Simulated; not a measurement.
# Li (P6_3/mmc): convergence test of the k-point mesh from a Python script

Wanted for Li (P6_3/mmc): a convergence test of the k-point mesh.

This is Li in the hcp structure; at room conditions it is bcc.

Computed with an electronic-structure code, driven from Python. Level of theory: DFT LDA, plane waves, PAW.

**1. Starting point**

The structure is hexagonal, space group P6_3/mmc (No. 194). Conventional cell: a = 3.111 Å, b = 3.111 Å, c = 5.093 Å, α = 90.00°, β = 90.00°, γ = 120.00°. Around Li (site symmetry -6m2) lie 12 Li at 3.11 to 3.12 Å.

The script holds or builds the structure itself.

**2. The code**

Contents of kconv_li.py:

```python
"""Convergence of Li with the k-point mesh."""

import argparse
import warnings

import dft as az
from ase import Atoms
import pandas as pd

parser = argparse.ArgumentParser(description="Convergence of Li with the k-point mesh.")
parser.add_argument("--xc", required=True, help="exchange-correlation functional")
parser.add_argument("--width-ev", type=float, required=True, help="smearing width (eV)")
args = parser.parse_args()

warnings.simplefilter("ignore", az.DeckWarning)

atoms = Atoms(
    ["Li", "Li"],
    scaled_positions=[
        [1 / 3, 2 / 3, 0.25],
        [2 / 3, 1 / 3, 0.75],
    ],
    cell=[
        [3.111, 0.0, 0.0],
        [-1.5555, 2.69420503, 0.0],
        [0.0, 0.0, 5.093],
    ],
    pbc=True,
)
xtal = az.Crystal.from_ase(atoms)

base = (
    xtal.calculation()
    .functional(args.xc)
    .occupations(az.OccupationsMethod.FERMI_DIRAC, width=args.width_ev)
)

rows = []
for value in [1.0, 0.6, 0.4, 0.3]:
    r = base.kpoints(spacing=value).run().report
    rows.append((value, r["free_energy_ev"] / len(r["lattice"]["sites"]), r["n_iterations"], r["n_kpoints"]))

table = pd.DataFrame(rows, columns=["spacing (1/A)", "F/atom (eV)", "iterations", "k-points"])
print(table.round(5).to_string(index=False))

# differences from the last row
for row in rows[:-1]:
    shift = 1000 * (row[1] - rows[-1][1])
    print(f"{row[0]}: {shift:+.2f} meV/atom" + ("  (within 2 meV)" if abs(shift) < 2 else ""))
```

**3. What the engine is handed**

The package turns the script's settings into the engine's input (first run):

```yaml
crystal:
  lattice:
    - [3.111, 0.0, 0.0]
    - [-1.5555, 2.69420503, 0.0]
    - [0.0, 0.0, 5.093]
  atoms:
    - { symbol: Li, position: [0.3333333333333333, 0.6666666666666666, 0.25] }
    - { symbol: Li, position: [0.6666666666666666, 0.3333333333333333, 0.75] }
kpoints:
  mp_grid:
    kspacing: 1.0
hamiltonian:
  xc: lda
scf:
  occupations:
    method: fermi_dirac
    width: 0.1
```

**4. Launch**

The run is started by

```bash
python kconv_li.py --xc lda --width-ev 0.1
```

The program printed:

```text
 spacing (1/A)  F/atom (eV)  iterations  k-points
           1.0   -201.69071           6         6
           0.6   -201.59781           6         8
           0.4   -201.63604           6        21
           0.3   -201.63425           6        30
1.0: -56.46 meV/atom
0.6: +36.44 meV/atom
0.4: -1.79 meV/atom  (within 2 meV)
```

It took 2.1 s on 1 thread of Arm Neoverse V1, shared host; peak memory 0.36 GiB.

**5. Inputs of later runs**

The engine's inputs for the other runs:

Run 2, against run 1:

```diff
@@ -11 +11 @@
-    kspacing: 1.0
+    kspacing: 0.6
```

Run 3, against run 1:

```diff
@@ -11 +11 @@
-    kspacing: 1.0
+    kspacing: 0.4
```

Run 4, against run 1:

```diff
@@ -11 +11 @@
-    kspacing: 1.0
+    kspacing: 0.3
```

**6. The engine's runs**

The 4 runs, in the order started:

| run | k spacing | energy from run 4 (meV/atom) | SCF cycles | CPU time (s) |
| --- | --- | --- | --- | --- |
| 1 | 1 | -56.46 | 6 | 0.21 |
| 2 | 0.6 | 36.44 | 6 | 0.19 |
| 3 | 0.4 | -1.79 | 6 | 0.34 |
| 4 | 0.3 | 0.00 | 6 | 0.46 |

Energies are free energies F = E - TS of the smeared occupations. 

**7. Results**

| quantity | value |
| --- | --- |
| runs compared | 4 |
| last run but one, from the last | -1.79 meV/atom |
| within 5 meV/atom of the last run from | 0.4 |

What this shows: From a spacing of 0.4 (6×6×4) on it stays within 2 meV an atom of the value at a spacing of 0.3 (8×8×5); the first row (a spacing of 1.0 (3×3×2)) is off by 56.5 meV and the last but one by 1.79 meV. That rests on few rows after larger swings, so the series isn't shown to be converged. This holds for F at a smearing of 0.1 eV; a narrower one needs a denser mesh. It goes up and down, since the sum over k-points isn't variational. This isn't the structure that Li takes at ambient conditions. Shifts are counted from the finest mesh, which is itself no proven limit.
